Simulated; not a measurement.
AlInSb2 under changes of volume

One of the cells (33.218 Å³/atom); the others are scaled copies at fixed shape and fractional positions:

```xyz
4
Lattice="2.2762 1.3142 7.4029 -2.2762 1.3142 7.4029 0.0000 -2.6284 7.4029" Properties=species:S:1:pos:R:3 pbc="T T T"
Sb    0.0000    0.0000   13.9783
Sb    0.0000    0.0000    2.6776
In    0.0000    0.0000   11.1116
Al    0.0000    0.0000   22.2022
```

The cell comes from a database or a generator and needn't be the stable form of this composition.

```yaml
Program: an electronic-structure code
Functional: r2SCAN
Potentials_or_basis: built-in PAW
Cutoff: "500 eV (not typed: the program's choice for these potentials)"
k_mesh: 7 × 7 × 7
Occupations: fermi-dirac, width 0.05 eV
Spin: no spin polarisation
```

```csv
volume (Å³/atom),energy over the lowest point (meV/atom),pressure (GPa),gap on the mesh (eV),largest force (eV/Å)
31.225,4.50,1.7,1.10,0.087
31.889,0.00,0.5,0.95,0.058
32.553,0.00,-0.5,0.80,0.043
33.218,4.00,-1.4,0.66,0.049
33.882,11.57,-2.2,0.53,0.057
34.546,?,?,?,?
35.211,35.87,-3.6,0.27,0.073
```

**Question.** What does the run at 34.546 Å³/atom give?

**Answer.** Energy over the lowest point 22.31 meV/atom; pressure -2.9 GPa; gap on the mesh 0.40 eV; largest force 0.066 eV/Å.

Worked out: A Birch-Murnaghan fit of order 3 (a polynomial in V^(-2/3)) to the other rows has its minimum at 32.22 Å³/atom with B0 = V·E''(V) = 50 GPa and B' = 4.7 at fixed shape and positions, which overstates the stiffness. It gives 22.30 meV/atom at 34.546 Å³/atom, against the run's 22.31, and -dE/dV = -2.9 GPa, against -2.9. A straight line through the other rows of the gap, of slope -6.9 eV per unit of ln V (its deformation potential), gives 0.40 eV, against the run's 0.40.

Energies are extrapolated to zero smearing.

Caveats: odd divisions of the mesh miss points on the zone boundary, where band edges often lie, so the gap on the mesh can be too wide; spin-orbit coupling is left out, which moves the levels of the heavy elements; the PAW data sets come from PBE, with cores solved anew for the run's functional, which leaves a small shift of forces and pressure.

A mesh can miss the band edges.

Time and hardware: 7 timed runs behind this (r2SCAN single point; inputs of 4 atoms) needed 14 to 17 s of wall time each (median 16 s), on 2 threads of Intel Xeon Platinum 8488C (Sapphire Rapids). Launch command: `dft run input.yaml --threads 2 --pin off --max-ram 5632MiB --backend cpu --events-out ev --progress --plain --runs-dir out`. The hosts were shared, so the times are rough. The program was a development build.
